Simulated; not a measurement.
# SnGeSe2: from a guess to a relaxed structure

Aim: relax a trial structure of SnGeSe2 and see where it ends.

Program: an electronic-structure code. Level of theory: DFT PBE, scalar-relativistic, plane waves, PAW. These are calculated values, not measurements.

## (1) The starting structure

Symmetry: P-6m2, No. 187, hexagonal system. Conventional cell: a = 3.499 Å, b = 3.499 Å, c = 9.506 Å, α = 90.00°, β = 90.00°, γ = 120.00°. Around Sn (site symmetry -6m2) lie 6 Se at 2.63 Å. Ge (site symmetry -6m2) has 2 Se at 3.07 Å and 6 Ge at 3.50 Å as nearest neighbours. Se (site symmetry 3m) is surrounded by 3 Sn at 2.63 Å and 1 Ge at 3.07 Å.

Coordinates:

```
Sn Ge Se
1.0
     3.49908    0.00000    0.00000
    -1.74954    3.03029    0.00000
     0.00000    0.00000    9.50574
Sn Ge Se
1 1 2
Direct
  0.66667 0.33333 0.50000
  0.33333 0.66667 0.00000
  0.33333 0.66667 0.67708
  0.33333 0.66667 0.32292
```

Recipe of the guess: species swapped into a database cell of TaInSe2 (P-6m2, No. 187), with Sn on the Ta sites and Ge on the In sites. Its size is a rough estimate.

## (2) Probe: one point on a coarse mesh

Contents of input.yaml:

```yaml
crystal:
  lattice:
    - [3.49908095, 0.0, 0.0]
    - [-1.74954047, 3.03029299, 0.0]
    - [0.0, 0.0, 9.5057369]
  atoms:
    - { symbol: Sn, position: [0.66666667, 0.33333333, 0.5] }
    - { symbol: Ge, position: [0.33333333, 0.66666667, 0.0] }
    - { symbol: Se, position: [0.33333333, 0.66666667, 0.67707682] }
    - { symbol: Se, position: [0.33333333, 0.66666667, 0.32292318] }
basis:
  ecutwfc: 420
kpoints:
  mp_grid: { grid: [6, 6, 2] }
hamiltonian:
  xc: pbe
scf:
  occupations: { method: gaussian, width: 0.1 }
  lower_state_search: "off"
output:
  forces: true
  stress: true
  eigenvalues: true
```

Run with:

```sh
> dft run input.yaml --threads 1 --pin off --max-ram 2560MiB --backend cpu --events-out ev --progress --plain --runs-dir out
```

The program printed, shortened:

```text
Warning: RAYON_NUM_THREADS=1 ignored (pool sized by the plan → 1); use --threads N
[...]
Pseudopotentials: kind: paw
Pseudopotential: Sn, paw, valence charge 14, recommended cutoff 420 eV (normal), Sn.paw
Pseudopotential: Ge, paw, valence charge 14, recommended cutoff 420 eV (normal), Ge.paw
Pseudopotential: Se, paw, valence charge 16, recommended cutoff 420 eV (normal), Se.paw
Functional definition: PBE
[...]
Crystal: 4 atoms, lattice volume = 100.792 Å³
Basis set: ecut = 420 eV, 1957 PW (Γ), exchange–correlation on 48×48×128 points (8 copies of the dense FFT grid, shifted against one another)
Bands: 36, of which v1, the nominal top of the filled ones, is band 30 counted from 1 (29 counted from 0)
[...]
SCF converged after 8 iterations
Free energy (F): -21256.021001 eV
[...]
E sigma→0 (E₀):  -21256.014110 eV
Entropy (-TS):   -0.013782 eV (-3.445 meV/atom)
Fermi energy:    9.025768 eV
[...]
--- Forces (eV/Å), atoms counted from 1 ---
  atom   1  Sn    -0.00000000    -0.00000000     0.00000000
  atom   2  Ge    -0.00000000     0.00000000     0.00000000
  atom   3  Se     0.00000000     0.00000000     1.95372615
  atom   4  Se    -0.00000000     0.00000000    -1.95372615
[...]
--- Stress (GPa, compression-positive) ---
       11.410913       0.000000       0.000000
       -0.000000      11.410913       0.000000
        0.000000       0.000000       5.042800
  P = ⅓ Tr σ = 9.2882 GPa (92.882 kbar)
--- Band table (eV; the first three rows and the last of 14) ---
[...]
```

Wall time 11 s (1 thread of Intel Xeon at 2.50GHz (Skylake/Cascade Lake), shared host); peak memory 0.37 GiB.

Read-out: pressure 9.3 GPa, largest force 1.95 eV/Å, gap on this mesh none (metal). A guess like this is first relaxed loosely on the coarse mesh.

[end of part 1 of 4]
